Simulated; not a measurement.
# LiHfMg6: single points about a listed cell, part 2 of 2

Aim: see how energy, forces, stress and gap of LiHfMg6 answer to random distortions, swapped elements, distortions that keep the symmetry. Nothing is relaxed unless a step says so.

DFT PBE, scalar-relativistic, plane waves, PAW. The steps go on from the part before.

## 6. A distortion that keeps the symmetry

The change: strain xx, yy, zz, yz, xz, xy = -4.0, -2.2, -3.4, +0.0, +0.0, +0.0 %; atoms moved by 0.10 Å root mean square, at most 0.15 Å.

File input.yaml:

```yaml
crystal:
  lattice:
    - [4.8697078055, 0.0, 0.0]
    - [0.0, 3.0959273288, 5.3276754894]
    - [0.0, -3.0959273288, 5.3276754894]
  atoms:
    - { symbol: Li, position: [0.0, 0.8247444505, 0.8247444505] }
    - { symbol: Mg, position: [0.0, 0.3463188961, 0.8315349043] }
    - { symbol: Mg, position: [0.0, 0.8315349043, 0.3463188961] }
    - { symbol: Mg, position: [0.0, 0.3208623521, 0.3208623521] }
    - { symbol: Mg, position: [0.5, 0.1902352197, 0.6589196847] }
    - { symbol: Mg, position: [0.5, 0.6589196847, 0.1902352197] }
    - { symbol: Mg, position: [0.5, 0.1675601413, 0.1675601413] }
    - { symbol: Hf, position: [0.5, 0.6598233513, 0.6598233513] }
basis:
  ecutwfc: 420
kpoints:
  mp_grid: { grid: [8, 8, 8] }
hamiltonian:
  xc: pbe
scf:
  occupations: { method: gaussian, width: 0.1 }
output:
  forces: true
  stress: true
  eigenvalues: true
  populations: true
```

On the command line:

```
> dft run input.yaml --threads 1 --pin off --max-ram 2560MiB --backend cpu --events-out ev --progress --plain --runs-dir out
```

The program printed (excerpt; [...] marks lines left out):

```text
Warning: RAYON_NUM_THREADS=1 ignored (pool sized by the plan → 1); use --threads N
[...]
Pseudopotentials: kind: paw
Pseudopotential: Li, paw, valence charge 3, recommended cutoff 420 eV (normal), Li.paw
Pseudopotential: Mg, paw, valence charge 10, recommended cutoff 420 eV (normal), Mg.paw
Pseudopotential: Hf, paw, valence charge 26, recommended cutoff 420 eV (normal), Hf.paw
Functional definition: PBE
[...]
Crystal: 8 atoms, lattice volume = 160.643 Å³
Basis set: ecut = 420 eV, 3119 PW (Γ), exchange–correlation on 72×90×90 points (8 copies of the dense FFT grid, shifted against one another)
Bands: 54, of which v1, the nominal top of the filled ones, is band 45 counted from 1 (44 counted from 0)
Symmetry: 4 space group operations
Space group: Amm2 (ITA 38), of the structure as read, at distance tolerance 5.4e-5 Å
k-points: 105 of 512 (time reversal used)
[...]
  atom   1  Li     0.00000000     0.00000000     0.33766258
  atom   2  Mg     0.00000000    -0.11280440    -0.37784900
  atom   3  Mg     0.00000000     0.11280440    -0.37784900
  atom   4  Mg     0.00000000     0.00000000     0.61099172
  atom   5  Mg     0.00000000    -0.90991420    -0.54528329
  atom   6  Mg     0.00000000     0.90991420    -0.54528329
  atom   7  Mg     0.00000000     0.00000000    -0.35789383
  atom   8  Hf     0.00000000     0.00000000     1.25555513
[...]
--- Stress (GPa, compression-positive) ---
        6.326797       0.000000       0.000000
        0.000000       4.940019       0.000000
        0.000000       0.000000       6.292717
  P = ⅓ Tr σ = 5.8532 GPa (58.532 kbar)
--- Band table (eV; the first three rows and the last of 105) ---
[...]
--- Löwdin populations: 8 sites ---
  site symbol       q [e]
     0     Li      3.0476
     1     Mg      9.2608
     2     Mg      9.2608
     3     Mg      9.2978
     4     Mg      9.2665
     5     Mg      9.2665
     6     Mg      9.2934
     7     Hf     27.4453
  spilling = 0.032151 (of n_electrons = 89.000000)
```

It took 2.1 min on 1 thread of Intel Xeon at 2.70GHz, shared host; peak memory 0.83 GiB.

Per atom:

| atom | Löwdin electrons |
| --- | --- |
| Li1 | 3.05 |
| Mg2 | 9.26 |
| Mg3 | 9.26 |
| Mg4 | 9.30 |
| Mg5 | 9.27 |
| Mg6 | 9.27 |
| Mg7 | 9.29 |
| Hf8 | 27.45 |

The Löwdin counts miss 2.86 of the 89 electrons, which the atomic orbitals do not span, so they are no charges.

## 7. Substitution of an element, cell strained: Mg → Ba, first probe

What differs from the listed cell: Ba takes all sites of Mg, and lengths are scaled by 1.232 as a first guess of the size; strain xx, yy, zz, yz, xz, xy = +0.8, +7.4, +6.2, +0.0, +0.0, +0.0 %; atoms moved by 0.10 Å root mean square, at most 0.16 Å.

File input.yaml:

```yaml
crystal:
  lattice:
    - [6.2968888149, 0.0, 0.0]
    - [0.0, 4.1893633928, 7.2155327153]
    - [0.0, -4.1893633928, 7.2155327153]
  atoms:
    - { symbol: Li, position: [0.0, 0.8306184766, 0.8306184766] }
    - { symbol: Ba, position: [0.0, 0.3524382092, 0.8457921388] }
    - { symbol: Ba, position: [0.0, 0.8457921388, 0.3524382092] }
    - { symbol: Ba, position: [0.0, 0.3323680772, 0.3323680772] }
    - { symbol: Ba, position: [0.5, 0.1537534381, 0.6685245384] }
    - { symbol: Ba, position: [0.5, 0.6685245384, 0.1537534381] }
    - { symbol: Ba, position: [0.5, 0.1521185875, 0.1521185875] }
    - { symbol: Hf, position: [0.5, 0.6643855343, 0.6643855343] }
basis:
  ecutwfc: 420
kpoints:
  mp_grid: { grid: [4, 4, 4] }
hamiltonian:
  xc: pbe
scf:
  occupations: { method: gaussian, width: 0.1 }
output:
  forces: true
  stress: true
  eigenvalues: true
```

On the command line:

```
> dft run input.yaml --threads 1 --pin off --max-ram 2560MiB --backend cpu --events-out ev --progress --plain --runs-dir out
```

The program printed (excerpt; [...] marks lines left out):

```text
Warning: RAYON_NUM_THREADS=1 ignored (pool sized by the plan → 1); use --threads N
[...]
Pseudopotentials: kind: paw
Pseudopotential: Li, paw, valence charge 3, recommended cutoff 420 eV (normal), Li.paw
Pseudopotential: Ba, paw, valence charge 10, recommended cutoff 420 eV (normal), Ba.paw
Pseudopotential: Hf, paw, valence charge 26, recommended cutoff 420 eV (normal), Hf.paw
Functional definition: PBE
[...]
Crystal: 8 atoms, lattice volume = 380.691 Å³
Basis set: ecut = 420 eV, 7499 PW (Γ), exchange–correlation on 90×120×120 points (8 copies of the dense FFT grid, shifted against one another)
Bands: 54, of which v1, the nominal top of the filled ones, is band 45 counted from 1 (44 counted from 0)
Symmetry: 4 space group operations
Space group: Amm2 (ITA 38), of the structure as read, at distance tolerance 7.2e-5 Å
k-points: 21 of 64 (time reversal used)
[...]
SCF converged after 8 iterations
Free energy (F): -51619.826344 eV
[...]
E sigma→0 (E₀):  -51619.790627 eV
Entropy (-TS):   -0.071435 eV (-8.929 meV/atom)
Fermi energy:    7.053369 eV
[...]
--- Forces (eV/Å), atoms counted from 1 ---
  atom   1  Li     0.00000000     0.00000000    -0.12524040
  atom   2  Ba    -0.00000000     0.62473054    -0.04781710
  atom   3  Ba    -0.00000000    -0.62473054    -0.04781710
  atom   4  Ba     0.00000000     0.00000000     0.32199234
  atom   5  Ba     0.00000000    -0.03368958    -0.13233914
  atom   6  Ba     0.00000000     0.03368958    -0.13233914
  atom   7  Ba     0.00000000     0.00000000     0.32994277
  atom   8  Hf     0.00000000     0.00000000    -0.16642050
[...]
--- Stress (GPa, compression-positive) ---
        0.682624       0.000000       0.000000
        0.000000      -0.563622       0.000000
        0.000000       0.000000      -0.567272
  P = ⅓ Tr σ = -0.1494 GPa (-1.494 kbar)
--- Band table (eV; the first three rows and the last of 21) ---
[...]
```

Run time: 46 s. Hardware: 1 thread of Intel Xeon at 2.70GHz, shared host; peak memory 0.73 GiB.

## 8. Substitution of an element, cell strained: Mg → Ba

input.yaml: that of step 7 with these lines changed.

```diff
@@ -17,3 +17,3 @@
 kpoints:
-  mp_grid: { grid: [4, 4, 4] }
+  mp_grid: { grid: [6, 6, 6] }
 hamiltonian:
```

On the command line:

```
> dft run input.yaml --threads 1 --pin off --max-ram 2560MiB --backend cpu --events-out ev --progress --plain --runs-dir out
```

The program printed (excerpt; [...] marks lines left out):

```text
Warning: RAYON_NUM_THREADS=1 ignored (pool sized by the plan → 1); use --threads N
[...]
Pseudopotentials: kind: paw
Pseudopotential: Li, paw, valence charge 3, recommended cutoff 420 eV (normal), Li.paw
Pseudopotential: Ba, paw, valence charge 10, recommended cutoff 420 eV (normal), Ba.paw
Pseudopotential: Hf, paw, valence charge 26, recommended cutoff 420 eV (normal), Hf.paw
Functional definition: PBE
[...]
Crystal: 8 atoms, lattice volume = 380.691 Å³
Basis set: ecut = 420 eV, 7499 PW (Γ), exchange–correlation on 90×120×120 points (8 copies of the dense FFT grid, shifted against one another)
Bands: 54, of which v1, the nominal top of the filled ones, is band 45 counted from 1 (44 counted from 0)
Symmetry: 4 space group operations
Space group: Amm2 (ITA 38), of the structure as read, at distance tolerance 7.2e-5 Å
k-points: 52 of 216 (time reversal used)
[...]
SCF converged after 8 iterations
Free energy (F): -51619.824156 eV
[...]
E sigma→0 (E₀):  -51619.788957 eV
Entropy (-TS):   -0.070397 eV (-8.800 meV/atom)
Fermi energy:    7.051360 eV
[...]
--- Forces (eV/Å), atoms counted from 1 ---
  atom   1  Li     0.00000000     0.00000000    -0.12793882
  atom   2  Ba    -0.00000000     0.62740944    -0.04265662
  atom   3  Ba    -0.00000000    -0.62740944    -0.04265662
  atom   4  Ba     0.00000000     0.00000000     0.32873900
  atom   5  Ba     0.00000000    -0.04028867    -0.13917696
  atom   6  Ba     0.00000000     0.04028867    -0.13917696
  atom   7  Ba     0.00000000     0.00000000     0.33040262
  atom   8  Hf     0.00000000     0.00000000    -0.16758096
[...]
--- Stress (GPa, compression-positive) ---
        0.754520       0.000000       0.000000
        0.000000      -0.554995       0.000000
        0.000000       0.000000      -0.594387
  P = ⅓ Tr σ = -0.1316 GPa (-1.316 kbar)
--- Band table (eV; the first three rows and the last of 52) ---
[...]
```

It took 2.6 min on 1 thread of Intel Xeon at 2.70GHz, shared host; peak memory 1 GiB.

## 9. Results

This closing draws on all 2 parts.

| step | case | energy (meV/atom) | pressure (GPa) | largest force (eV/Å) | gap on the mesh (eV) |
| --- | --- | --- | --- | --- | --- |
|  | listed cell | 0 | 0.0 | 0.06 | 0.00 |
| 5 | random moves and strain, cell strained | +32.0* | 0.1 | 0.84 | 0.00 |
| 6 | a distortion that keeps the symmetry | +65.4 | 5.9 | 1.26 | 0.00 |
| 8 | substitution of an element, cell strained: Mg → Ba | n/a | -0.1 | 0.63 | 0.00 |

Energies are counted from the listed cell, with the smearing taken to zero; a star marks another k mesh, which can shift energies by itself, so starred rows don't rank against the others. Other atoms or functionals have another zero of energy (n/a). A gap of 0.00 means none on the mesh at this level.

**Reading.** The listed cell carries 0.0 GPa and forces up to 0.06 eV/Å at this level, so it is not this functional's equilibrium. The comparable points lie above the listed cell. The costliest is step 6, at 65 meV/atom. Among the distorted cells of the listed formula and level the largest force, 1.26 eV/Å, acts on Hf8 in step 6. The distorted cells of the listed formula and level show no gap on the mesh. Spin-orbit coupling is left out for Hf.
